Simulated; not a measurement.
# B2W: one candidate structure, part 2 of 3

Aim: relax B2W from this start, structure listed in a database for this formula (P6_3/mmc, No. 194), and see where it ends.

DFT PBE, scalar-relativistic, plane waves, PAW. Earlier steps stand in the parts before.

### 3 Relaxing cell and atoms

Input file input.yaml:

```yaml
crystal:
  lattice:
    - [3.0151548991, 0.0, 0.0]
    - [-1.5075774496, 2.611200739, 0.0]
    - [0.0, 0.0, 13.9567111]
  atoms:
    - { symbol: B, position: [0.33333333, 0.66666667, 0.52328069] }
    - { symbol: B, position: [0.66666667, 0.33333333, 0.47671931] }
    - { symbol: B, position: [0.0, 0.0, 0.25] }
    - { symbol: B, position: [0.33333333, 0.66666667, 0.97671931] }
    - { symbol: B, position: [0.66666667, 0.33333333, 0.25] }
    - { symbol: B, position: [0.66666667, 0.33333333, 0.02328069] }
    - { symbol: B, position: [0.33333333, 0.66666667, 0.75] }
    - { symbol: B, position: [0.0, 0.0, 0.75] }
    - { symbol: W, position: [0.33333333, 0.66666667, 0.13557818] }
    - { symbol: W, position: [0.66666667, 0.33333333, 0.63557818] }
    - { symbol: W, position: [0.33333333, 0.66666667, 0.36442182] }
    - { symbol: W, position: [0.66666667, 0.33333333, 0.86442182] }
basis:
  ecutwfc: 420
kpoints:
  mp_grid: { grid: [12, 12, 4] }
hamiltonian:
  xc: pbe
scf:
  occupations: { method: gaussian, width: 0.1 }
output:
  forces: true
  stress: true
  eigenvalues: true
  write_density: true
  write_potential: true
  elf: true
  volumetric_format: npy
relax:
  adjacent_minimum: "off"
  f_tol: 0.01
  max_steps: 80
  cell: { stress_tol: 0.05 }
```

On the command line:

```bash
> dft run input.yaml --threads 1 --pin off --max-ram 2560MiB --backend cpu --events-out ev --progress --plain --runs-dir out
```

The log of the run:

```text
Warning: RAYON_NUM_THREADS=1 ignored (pool sized by the plan → 1); use --threads N
Engine: dft, x86_64-unknown-linux-gnu
Pseudopotentials: kind: paw
Pseudopotential: B, paw, valence charge 3, recommended cutoff 420 eV (normal), B.paw
Pseudopotential: W, paw, valence charge 14, recommended cutoff 420 eV (normal), W.paw
Functional definition: PBE
  parameter kappa = 0.804
  parameter beta = 0.06672455060314922
  exchange = pbe_x(kappa = kappa, mu = beta*pi^2/3)
  correlation = pbe_c(beta = beta)
Crystal: 12 atoms, lattice volume = 109.884 Å³
Basis set: ecut = 420 eV, 2111 PW (Γ), exchange–correlation on 48×48×192 points (8 copies of the dense FFT grid, shifted against one another)
Bands: 52, of which v1, the nominal top of the filled ones, is band 40 counted from 1 (39 counted from 0)
Symmetry: 24 space group operations
Space group: P63/mmc (ITA 194), of the structure as read, at distance tolerance 4.8e-5 Å
k-points: 57 of 576
Non-local potential: B, projectors of the file, l = 0: 2, l = 1: 2, l = 2: 1
Non-local potential: W, projectors of the file, l = 0: 3, l = 1: 2, l = 2: 2, l = 3: 1
PAW form: soft (Blöchl's): semilocal exchange-correlation on the pseudo side does not see the compensation charge
PAW one-centre angular grid: B, 110 points (default); XC on 64 Gauss nodes
PAW one-centre angular grid: W, 590 points (default); XC on 64 Gauss nodes
Initial density: superposition of atomic densities (neutral atoms: chi_scale 0, normalization atom), corrected by the library's trained network
Initial wavefunctions: pseudopotential atomic-orbital guess
Functional: x = pbe(κ = 0.804, μ = 0.2195149727645171), c = pbe(β = 0.06672455060314922)
SCF iter   1: F=—  HF=-42790.695478 eV  |F-HF|=—  |Δ(HF+E_count)|=         —  Δρ=7.50e-3  dr2=1.72e-1  ethr=1.77e-3  ⟨swp⟩=6.0  Hψ=12152  notcnv=0  defer=2
preconditioner: auto → Kerker (q_TF=auto, 2.588 Å⁻¹)  [metal: Δε(μ)=0.033 eV  Ē_g=8.700 eV  σ=0.100 eV  W_gap=0.18  n_scr=40 (ndim 8)  ℏωp=24.5 eV  f_vac=0.000  D(μ)=2.39/eV (n_scr^D=8)]
SCF iter   2: F=—  HF=-42790.678320 eV  |F-HF|=—  |Δ(HF+E_count)|=   1.72e-2  Δρ=4.48e-3  dr2=7.42e-2  ethr=2.15e-4  ⟨swp⟩=1.0  Hψ=3423  notcnv=0  defer=2
SCF iter   3: F=—  HF=-42790.665860 eV  |F-HF|=—  |Δ(HF+E_count)|=   1.25e-2  Δρ=6.61e-4  dr2=1.84e-3  ethr=9.27e-5  ⟨swp⟩=2.0  Hψ=3794  notcnv=0  defer=2
SCF iter   4: F=—  HF=-42790.665624 eV  |F-HF|=—  |Δ(HF+E_count)|=   2.36e-4  Δρ=1.60e-4  dr2=3.74e-5  ethr=2.31e-6  ⟨swp⟩=2.0  Hψ=3901  notcnv=0  defer=2
SCF iter   5: F=—  HF=-42790.665575 eV  |F-HF|=—  |Δ(HF+E_count)|=   4.84e-5  Δρ=4.09e-5  dr2=4.87e-6  ethr=4.68e-8  ⟨swp⟩=2.3  Hψ=4237  notcnv=0  defer=13
SCF iter   6: F=—  HF=-42790.665575 eV  |F-HF|=—  |Δ(HF+E_count)|=   5.10e-7  Δρ=1.21e-5  dr2=1.87e-7  ethr=6.09e-9  ⟨swp⟩=2.0  Hψ=3795  notcnv=0  defer=13
SCF iter   7: F=-42790.665575 eV  HF=-42790.665575 eV  |F-HF|=1.56e-9  |Δ(HF+E_count)|=   2.29e-8  Δρ=1.82e-6  dr2=2.74e-9  ethr=1.25e-10  ⟨swp⟩=14.5  Hψ=20351  notcnv=0
SCF 1 converged in 7 iterations: F = -42790.665575 eV  dr2 = 2.74e-9
relax step   1: F+E_penalty+E_count = -42790.66557469 eV  Δ(F+E_penalty+E_count) = +0.000e0 eV  max|allowed force component| = 8.724e-2 eV/Å  Δτ_max = 0.0000 Å  P = +3.011 GPa  Ω = 109.884 Å³  (7 SCF iters, dr2 threshold 1.00e-7 eV, accepted)
Crystal: 12 atoms, lattice volume = 111.073 Å³
Basis set: ecut = 420 eV, 2123 PW (Γ), exchange–correlation on 48×48×192 points (8 copies of the dense FFT grid, shifted against one another)
Initial density: handed on by an earlier stage of this run
Initial wavefunctions: those handed on with the density
iter 1 solved again at ethr=8.77e-6 eV; its pass at ethr=3.10e-3 eV (dr2=7.02e-3 eV) is discarded
SCF iter   1: F=—  HF=-42790.678358 eV  |F-HF|=—  |Δ(HF+E_count)|=         —  Δρ=1.78e-3  dr2=7.18e-3  ethr=8.77e-6  ⟨swp⟩=2.2  Hψ=13544  notcnv=0
preconditioner: auto → Kerker (q_TF=auto, 2.583 Å⁻¹)  [metal: Δε(μ)=0.078 eV  Ē_g=8.615 eV  σ=0.100 eV  W_gap=0.42  n_scr=40 (ndim 8)  ℏωp=24.4 eV  f_vac=0.000  D(μ)=2.49/eV (n_scr^D=8)]
SCF iter   2: F=—  HF=-42790.677290 eV  |F-HF|=—  |Δ(HF+E_count)|=   1.07e-3  Δρ=1.05e-3  dr2=2.92e-3  ethr=8.77e-6  ⟨swp⟩=1.0  Hψ=2964  notcnv=0
SCF iter   3: F=—  HF=-42790.676590 eV  |F-HF|=—  |Δ(HF+E_count)|=   7.00e-4  Δρ=1.59e-4  dr2=9.82e-5  ethr=3.65e-6  ⟨swp⟩=2.0  Hψ=3921  notcnv=0
SCF iter   4: F=—  HF=-42790.676535 eV  |F-HF|=—  |Δ(HF+E_count)|=   5.50e-5  Δρ=4.13e-5  dr2=3.93e-6  ethr=1.23e-7  ⟨swp⟩=2.0  Hψ=3888  notcnv=0
iter 5 did not close the SCF: its close was put off for the readings that it lacked (scf_convergence_deferred on its scf_iter line)
SCF iter   5: F=-42790.676534 eV  HF=-42790.676534 eV  |F-HF|=1.69e-7  |Δ(HF+E_count)|=   4.09e-7  Δρ=9.58e-6  dr2=2.76e-7  ethr=4.92e-9  ⟨swp⟩=2.2  Hψ=4166  notcnv=0
SCF iter   6: F=-42790.676534 eV  HF=-42790.676534 eV  |F-HF|=1.05e-9  |Δ(HF+E_count)|=   2.17e-8  Δρ=2.13e-6  dr2=5.09e-9  ethr=3.45e-10  ⟨swp⟩=8.3  Hψ=20017  notcnv=0
the search or the solves at the SCF's close seem to have found levels that the self-consistency loop had missed (the run counts 1). By its estimate they hold under 1e-12 electrons; where the run keeps them, the occupations were computed again with them
SCF 2 converged in 6 iterations: F = -42790.676534 eV  dr2 = 5.09e-9
relax step   2: F+E_penalty+E_count = -42790.67653443 eV  Δ(F+E_penalty+E_count) = -1.096e-2 eV  max|allowed force component| = 6.619e-2 eV/Å  Δτ_max = 0.0050 Å  P = -0.762 GPa  Ω = 111.073 Å³  energy of the carried Pulay correction = -1.581e-3 eV  (6 SCF iters, dr2 threshold 1.20e-6 eV, accepted)
Crystal: 12 atoms, lattice volume = 110.863 Å³
iter 1 solved again at ethr=2.65e-7 eV; its pass at ethr=3.10e-3 eV (dr2=2.12e-4 eV) is discarded
SCF iter   1: F=—  HF=-42790.678225 eV  |F-HF|=—  |Δ(HF+E_count)|=         —  Δρ=4.02e-4  dr2=2.51e-4  ethr=2.65e-7  ⟨swp⟩=3.0  Hψ=12947  notcnv=0
preconditioner: auto → Kerker (q_TF=auto, 2.584 Å⁻¹)  [metal: Δε(μ)=0.068 eV  Ē_g=8.640 eV  σ=0.100 eV  W_gap=0.37  n_scr=40 (ndim 8)  ℏωp=24.4 eV  f_vac=0.000  D(μ)=2.44/eV (n_scr^D=8)]
SCF iter   2: F=—  HF=-42790.678140 eV  |F-HF|=—  |Δ(HF+E_count)|=   8.58e-5  Δρ=2.35e-4  dr2=8.99e-5  ethr=2.65e-7  ⟨swp⟩=1.0  Hψ=2964  notcnv=0
SCF iter   3: F=—  HF=-42790.678113 eV  |F-HF|=—  |Δ(HF+E_count)|=   2.71e-5  Δρ=3.08e-5  dr2=1.48e-6  ethr=1.12e-7  ⟨swp⟩=2.1  Hψ=3748  notcnv=0
iter 4 did not close the SCF: its close was put off for the readings that it lacked (scf_convergence_deferred on its scf_iter line)
SCF iter   4: F=-42790.678112 eV  HF=-42790.678112 eV  |F-HF|=4.54e-8  |Δ(HF+E_count)|=   4.91e-7  Δρ=8.01e-6  dr2=8.80e-8  ethr=1.85e-9  ⟨swp⟩=2.0  Hψ=4155  notcnv=0
iter 5 did not close the SCF: its close was put off for the readings that it lacked (scf_convergence_deferred on its scf_iter line)
SCF iter   5: F=-42790.678112 eV  HF=-42790.678112 eV  |F-HF|=3.05e-9  |Δ(HF+E_count)|=   1.57e-9  Δρ=1.89e-6  dr2=7.82e-9  ethr=1.10e-10  ⟨swp⟩=2.1  Hψ=3817  notcnv=0
SCF iter   6: F=-42790.678112 eV  HF=-42790.678112 eV  |F-HF|=5.31e-10  |Δ(HF+E_count)|=  7.28e-10  Δρ=4.30e-7  dr2=7.13e-10  ethr=9.77e-12  ⟨swp⟩=6.2  Hψ=16508  notcnv=0
SCF 3 converged in 6 iterations: F = -42790.678112 eV  dr2 = 7.13e-10
relax step   3: F+E_penalty+E_count = -42790.67811201 eV  Δ(F+E_penalty+E_count) = -1.578e-3 eV  max|allowed force component| = 1.010e-2 eV/Å  Δτ_max = 0.0008 Å  P = -0.078 GPa  Ω = 110.863 Å³  energy of the carried Pulay correction = -1.304e-3 eV  (6 SCF iters, dr2 threshold 1.20e-6 eV, accepted)
Crystal: 12 atoms, lattice volume = 110.836 Å³
iter 1 solved again at ethr=1.51e-8 eV; its pass at ethr=3.10e-3 eV (dr2=1.21e-5 eV) is discarded
SCF iter   1: F=—  HF=-42790.678207 eV  |F-HF|=—  |Δ(HF+E_count)|=         —  Δρ=7.27e-5  dr2=1.20e-5  ethr=1.51e-8  ⟨swp⟩=2.4  Hψ=12081  notcnv=0
preconditioner: auto → Kerker (q_TF=auto, 2.584 Å⁻¹)  [metal: Δε(μ)=0.069 eV  Ē_g=8.641 eV  σ=0.100 eV  W_gap=0.37  n_scr=40 (ndim 8)  ℏωp=24.4 eV  f_vac=0.000  D(μ)=2.45/eV (n_scr^D=8)]
SCF iter   2: F=—  HF=-42790.678164 eV  |F-HF|=—  |Δ(HF+E_count)|=   4.31e-5  Δρ=4.20e-5  dr2=4.51e-6  ethr=1.50e-8  ⟨swp⟩=1.0  Hψ=2964  notcnv=0
SCF iter   3: F=—  HF=-42790.678163 eV  |F-HF|=—  |Δ(HF+E_count)|=   8.17e-7  Δρ=4.29e-6  dr2=7.19e-8  ethr=5.63e-9  ⟨swp⟩=2.0  Hψ=3657  notcnv=0
iter 4 did not close the SCF: its close was put off for the readings that it lacked (scf_convergence_deferred on its scf_iter line)
SCF iter   4: F=-42790.678163 eV  HF=-42790.678163 eV  |F-HF|=1.56e-9  |Δ(HF+E_count)|=   8.56e-9  Δρ=8.92e-7  dr2=1.93e-9  ethr=8.99e-11  ⟨swp⟩=2.0  Hψ=4218  notcnv=0
iter 5 did not close the SCF: its close was put off for the readings that it lacked (scf_convergence_deferred on its scf_iter line)
SCF iter   5: F=-42790.678163 eV  HF=-42790.678163 eV  |F-HF|=1.09e-10  |Δ(HF+E_count)|=  2.11e-10  Δρ=2.18e-7  dr2=1.44e-10  ethr=2.41e-12  ⟨swp⟩=2.5  Hψ=4453  notcnv=0
SCF iter   6: F=-42790.678163 eV  HF=-42790.678163 eV  |F-HF|=2.18e-11  |Δ(HF+E_count)|=  2.91e-11  Δρ=5.71e-8  dr2=6.45e-12  ethr=1.00e-12  ⟨swp⟩=5.2  Hψ=13826  notcnv=0
SCF 4 converged in 6 iterations: F = -42790.678163 eV  dr2 = 6.45e-12
relax step   4: F+E_penalty+E_count = -42790.67816334 eV  Δ(F+E_penalty+E_count) = -5.132e-5 eV  max|allowed force component| = 3.020e-3 eV/Å  Δτ_max = 0.0003 Å  P = -0.001 GPa  Ω = 110.836 Å³  energy of the carried Pulay correction = -1.268e-3 eV  (6 SCF iters, accepted)
Initial wavefunctions: pseudopotential atomic-orbital guess (no wavefunctions were taken with the density)
iter 1 solved again at ethr=4.55e-8 eV; its pass at ethr=3.10e-3 eV (dr2=3.64e-5 eV) is discarded
SCF iter   1: F=—  HF=-42790.679501 eV  |F-HF|=—  |Δ(HF+E_count)|=         —  Δρ=8.10e-5  dr2=2.62e-7  ethr=4.55e-8  ⟨swp⟩=3.9  Hψ=20236  notcnv=0
SCF iter   2: F=—  HF=-42790.679470 eV  |F-HF|=—  |Δ(HF+E_count)|=   3.05e-5  Δρ=4.15e-5  dr2=6.99e-8  ethr=3.28e-10  ⟨swp⟩=2.2  Hψ=4382  notcnv=0
SCF iter   3: F=—  HF=-42790.679474 eV  |F-HF|=—  |Δ(HF+E_count)|=   3.37e-6  Δρ=8.74e-7  dr2=2.56e-10  ethr=8.74e-11  ⟨swp⟩=2.2  Hψ=5268  notcnv=0
iter 4 did not close the SCF: its close was put off for the readings that it lacked (scf_convergence_deferred on its scf_iter line)
SCF iter   4: F=-42790.679474 eV  HF=-42790.679474 eV  |F-HF|=1.46e-11  |Δ(HF+E_count)|=  1.46e-10  Δρ=1.55e-7  dr2=2.11e-11  ethr=1.00e-12  ⟨swp⟩=1.2  Hψ=2983  notcnv=0
iter 5 did not close the SCF: its close was put off for the readings that it lacked (scf_convergence_deferred on its scf_iter line)
SCF iter   5: F=-42790.679474 eV  HF=-42790.679474 eV  |F-HF|=7.28e-12  |Δ(HF+E_count)|=  2.18e-11  Δρ=2.54e-8  dr2=2.28e-12  ethr=1.00e-12  ⟨swp⟩=1.0  Hψ=2964  notcnv=0
iter 6 did not close the SCF: its close was put off for the readings that it lacked (scf_convergence_deferred on its scf_iter line)
SCF iter   6: F=-42790.679474 eV  HF=-42790.679474 eV  |F-HF|=1.46e-11  |Δ(HF+E_count)|=  7.28e-12  Δρ=7.42e-9  dr2=2.05e-13  ethr=1.00e-12  ⟨swp⟩=1.0  Hψ=2964  notcnv=0
iter 7 did not close the SCF: its close was put off for the readings that it lacked (scf_convergence_deferred on its scf_iter line)
SCF iter   7: F=-42790.679474 eV  HF=-42790.679474 eV  |F-HF|=7.28e-12  |Δ(HF+E_count)|=  1.46e-11  Δρ=2.46e-9  dr2=9.13e-15  ethr=1.00e-12  ⟨swp⟩=1.0  Hψ=2964  notcnv=0
SCF iter   8: F=-42790.679474 eV  HF=-42790.679474 eV  |F-HF|=2.18e-11  |Δ(HF+E_count)|=    0.00e0  Δρ=6.24e-10  dr2=2.76e-16  ethr=1.00e-12  ⟨swp⟩=3.5  Hψ=9048  notcnv=0
SCF 5 converged in 8 iterations: F = -42790.679474 eV  dr2 = 2.76e-16
relax step   5: F+E_penalty+E_count = -42790.67947370 eV  Δ(F+E_penalty+E_count) = -1.310e-3 eV  max|allowed force component| = 3.066e-3 eV/Å  Δτ_max = 0.0000 Å  P = +0.010 GPa  Ω = 110.836 Å³  stress off target by 1.19e-2 GPa  SCF on the basis re-selected at this cell (its energy is not comparable with the rows above)  (8 SCF iters)
basis re-selected at this cell: Δ(F+E_penalty+E_count) = -1.310e-3 eV, ΔP = +0.011 GPa vs the last step (what re-selecting the basis moved, of the pressure what is left beyond the Pulay correction that the steps carried, after the strain that the cell walked since its last selection, with what the two solves' SCF thresholds leave and, on support functions, any second-order correction that the steps lacked; it is no measure of the basis error at this ecutwfc). This SCF's stress stands 1.19e-2 GPa from its target on what of the cell is left free (relax.cell.stress_tol is 5.00e-2 GPa) and its largest allowed force component is 3.07e-3 eV/Å (relax.f_tol is 1.00e-2 eV/Å): within both
SCF converged after 8 iterations
Free energy (F): -42790.679474 eV
Harris-Foulkes:  -42790.679474 eV  (|F-HF|=2.18e-11)
Internal energy: -42790.667217 eV  (E = F + TS)
E sigma→0 (E₀):  -42790.673345 eV
Entropy (-TS):   -0.012257 eV (-1.021 meV/atom)
Fermi energy:    18.941849 eV
--- Per-component energies (eV) ---
  E_band       = -307.131857
  E_kinetic    = 2211.979173
  E_local      = -3174.266449  (includes V_loc(G=0)·N_el)
  E_nonlocal   = 89.477462
  E_hartree    = 1180.377459
  E_xc         = -1333.362163
  E_vxc        = -1271.763848  (∫ρ·V_xc dr)
  E_paw        = -34879.797777  (= ΣΔE_a)
  E_vpaw       = -523.312847  (= ΣTr[D̂ρ^β])
  E_aug_tail   = -0.000266  (compensation charges beyond the density's cutoff)
  E_ewald      = -6885.074656
  E_smearing   = -0.012257  (= −TS)
  E_closure    = 0.000000  (closes the sum)
  Σ components = -42790.679474   (vs F -42790.679474, Δ=0.00e0)
--- Forces (eV/Å), atoms counted from 1 ---
  atom   1  B     -0.00000000    -0.00000000    -0.00216225
  atom   2  B      0.00000000     0.00000000     0.00216225
  atom   3  B     -0.00000000     0.00000000     0.00000000
  atom   4  B     -0.00000000    -0.00000000     0.00216225
  atom   5  B     -0.00000000    -0.00000000    -0.00000000
  atom   6  B      0.00000000     0.00000000    -0.00216225
  atom   7  B      0.00000000     0.00000000     0.00000000
  atom   8  B      0.00000000    -0.00000000    -0.00000000
  atom   9  W      0.00000000     0.00000000    -0.00306564
  atom  10  W     -0.00000000    -0.00000000    -0.00306564
  atom  11  W      0.00000000     0.00000000     0.00306564
  atom  12  W     -0.00000000    -0.00000000     0.00306564
  max |Σ_I F_I| component: 7.00e-17 eV/Å
--- Stress (GPa, compression-positive) ---
        0.008439       0.000000      -0.000000
        0.000000       0.008439       0.000000
       -0.000000       0.000000       0.011935
  P = ⅓ Tr σ = 0.0096 GPa (0.096 kbar)
--- Band table (eV; the first three rows and the last of 57) ---
  k-point 0: bands = ["-55.6665", "-55.6664", "-55.6625", "-55.6623", "-20.1983", "-20.1828", "-20.0679", "-20.0519", "-19.6984", "-19.6984", "-19.6973", "-19.6973", "-19.6876", "-19.6876", "-19.6865", "-19.6865", "3.6473", "3.9341", "5.8731", "6.8295", "8.7959", "10.2746", "11.9041", "13.0329", "14.4737", "14.4737", "14.5208", "14.5208", "14.9028", "15.2902", "16.4214", "16.4214", "16.5576", "16.5576", "16.9973", "16.9973", "17.0831", "17.4383", "17.4768", "17.4768", "18.2250", "18.2250", "19.3289", "19.3289", "19.6508", "19.6508", "19.7536", "19.7536", "21.3698", "21.3698", "22.5168", "22.5168"]
  k-point 1: bands = ["-55.6665", "-55.6664", "-55.6625", "-55.6624", "-20.1962", "-20.1853", "-20.0653", "-20.0541", "-19.6982", "-19.6982", "-19.6975", "-19.6975", "-19.6874", "-19.6874", "-19.6867", "-19.6867", "3.6823", "3.8830", "5.9959", "6.6546", "9.0173", "10.0193", "12.1266", "12.8938", "14.4806", "14.4806", "14.5140", "14.5140", "14.9670", "15.2376", "16.4260", "16.4260", "16.5137", "16.5137", "17.0886", "17.0886", "17.1361", "17.3863", "17.4227", "17.4227", "18.3137", "18.3137", "18.9974", "18.9974", "19.8135", "19.8135", "19.8553", "19.8553", "21.4946", "21.4946", "22.3110", "22.3110"]
  k-point 2: bands = ["-55.6664", "-55.6664", "-55.6624", "-55.6624", "-20.1910", "-20.1910", "-20.0594", "-20.0594", "-19.6978", "-19.6978", "-19.6978", "-19.6978", "-19.6870", "-19.6870", "-19.6870", "-19.6870", "3.7749", "3.7749", "6.3031", "6.3031", "9.5064", "9.5064", "12.5432", "12.5432", "14.4975", "14.4975", "14.4975", "14.4975", "15.1077", "15.1077", "16.4534", "16.4534", "16.4534", "16.4534", "17.2617", "17.2617", "17.2697", "17.2697", "17.2697", "17.2697", "18.5883", "18.5883", "18.5883", "18.5883", "19.9098", "19.9098", "19.9098", "19.9098", "21.8682", "21.8682", "21.8682", "21.8682"]
  k-point 56: bands = ["-55.6269", "-55.6269", "-55.6230", "-55.6230", "-20.0915", "-20.0915", "-20.0813", "-20.0813", "-20.0770", "-20.0770", "-20.0724", "-20.0724", "-20.0639", "-20.0639", "-19.9586", "-19.9586", "8.2123", "8.2123", "8.2208", "8.2208", "9.4418", "9.4418", "10.6438", "10.6438", "11.2229", "11.2229", "12.1406", "12.1406", "13.7682", "13.7682", "13.9217", "13.9217", "14.5957", "14.5957", "15.2219", "15.2219", "16.4135", "16.4135", "18.9068", "18.9068", "20.2399", "20.2399", "20.3447", "20.3447", "21.5484", "21.5484", "22.1133", "22.1133", "23.6739", "23.6739", "24.2983", "24.2983"]
--- Relaxed structure (4 steps of the walk, 4 accepted, 1 SCFs on fresh bases) ---
  F+E_penalty+E_count = -42790.67947370 eV   max|allowed force component| = 3.066e-3 eV/Å   (the final SCF, on the basis selected at the relaxed cell)
  cell:  # Å, volume = 110.8361 Å³
    - [3.0179267747555647, 2.889402936657228e-11, -8.48666699844163e-34]
    - [-1.5089633874028054, 2.6136012536851094, -2.05638296989382e-34]
    - [-3.5542250900015403e-33, -3.367160611580407e-33, 14.051835495041795]
  atoms:
    - { symbol: B, position: [0.33333333333333337, 0.6666666666666667, 0.5230122396100357] }
    - { symbol: B, position: [0.6666666666666666, 0.3333333333333333, 0.47698776038996415] }
    - { symbol: B, position: [-1.0729811383983993e-33, -2.4745557625070418e-34, 0.25] }
    - { symbol: B, position: [0.33333333333333337, 0.6666666666666667, 0.9769877603899642] }
    - { symbol: B, position: [0.6666666666666666, 0.3333333333333333, 0.25] }
    - { symbol: B, position: [0.6666666666666666, 0.3333333333333333, 0.02301223961003577] }
    - { symbol: B, position: [0.33333333333333337, 0.6666666666666667, 0.7499999999999999] }
    - { symbol: B, position: [-1.7126100994854187e-34, 2.2984877590059098e-35, 0.7499999999999999] }
    - { symbol: W, position: [0.33333333333333337, 0.6666666666666667, 0.13514626751182454] }
    - { symbol: W, position: [0.6666666666666666, 0.3333333333333333, 0.6351462675118245] }
    - { symbol: W, position: [0.33333333333333337, 0.6666666666666667, 0.3648537324881754] }
    - { symbol: W, position: [0.6666666666666666, 0.3333333333333333, 0.8648537324881754] }
```

Run time: 95 s. Hardware: 1 thread of Intel Xeon Platinum 8375C at 2.90GHz (Ice Lake), shared host; peak memory 0.61 GiB.

The steps of the relaxation:

```csv
step,energy from step 1 (eV/cell),largest force component (eV/Å),pressure (GPa),volume (Å³)
1,0.0000,0.0872,3.01,109.88
2,-0.0110,0.0662,-0.76,111.07
3,-0.0125,0.0101,-0.08,110.86
4,-0.0126,0.0030,0.00,110.84
5,-0.0139,0.0031,0.01,110.84
```

Step 1 is the start. Step 5 repeats the geometry before it on a plane-wave basis chosen anew for that cell, so its energy need not be comparable with the rows above.

|  | before | after | change |
| --- | --- | --- | --- |
| a (Å) | 3.015 | 3.018 | +0.1 % |
| b (Å) | 3.015 | 3.018 | +0.1 % |
| c (Å) | 13.957 | 14.052 | +0.7 % |
| volume (Å³/atom) | 9.16 | 9.24 | +0.9 % |
| shortest distance (Å) | 1.741 | 1.742 | +0.1 % |
| space group (0.01 Å) | P6_3/mmc | P6_3/mmc | same |

Forces and stress were held to the start's 24 operations: a distortion of lower symmetry was not tested.

Density in a lattice plane of the grid's cell (edges 3.02 and 14.05 Å, at 0.333 of the third edge), which holds B and W.

Values in e/Å³, 12 rows by 6 columns:
```
0.38 0.30 0.39 1.18 2.30 1.19
0.50 0.33 0.54 2.99 4.96 2.97
0.56 0.79 0.56 0.30 0.23 0.31
0.50 0.33 0.54 3.00 4.90 2.98
0.38 0.30 0.40 1.23 2.36 1.24
0.42 0.33 0.42 0.68 0.64 0.66
0.38 0.41 0.40 0.45 0.51 0.45
0.50 0.79 0.54 0.34 0.31 0.33
0.56 0.48 0.56 0.77 0.35 0.76
0.50 0.79 0.54 0.33 0.31 0.33
0.38 0.40 0.39 0.45 0.51 0.44
0.42 0.33 0.42 0.69 0.67 0.67
```
Columns run along the first of these edges and rows up along the second, over one cell in 6 and 12 even steps from the bottom left corner. Atoms in the plane (fractional): B at (0.67, 0.48), B at (0.67, 0.25), B at (0.67, 0.02), W at (0.67, 0.64), W at (0.67, 0.86).

ELF in the same plane.

Ten even steps from '0' (0.00) to '9' (0.80):
```
666555
253787
243838
575242
898323
575242
243828
253787
666555
757626
636737
233575
243333
535767
868505
535767
243333
233575
636737
757616
```
Columns run along the first of these edges and rows up along the second, over one cell in 6 and 20 even steps from the bottom left corner. Atoms in the plane (fractional): B at (0.67, 0.48), B at (0.67, 0.25), B at (0.67, 0.02), W at (0.67, 0.64), W at (0.67, 0.86).

Both are smooth fields of the valence electrons: close to the nuclei they are not physical.

Maxima of ELF outside the ion cores: 0.84 on the B–B line, 0.9 Å from B; 0.72 beside B, off the lines to its neighbours, 0.8 Å from B; 0.72 on the B–W line, 0.8 Å from B.

[end of part 2 of 3]
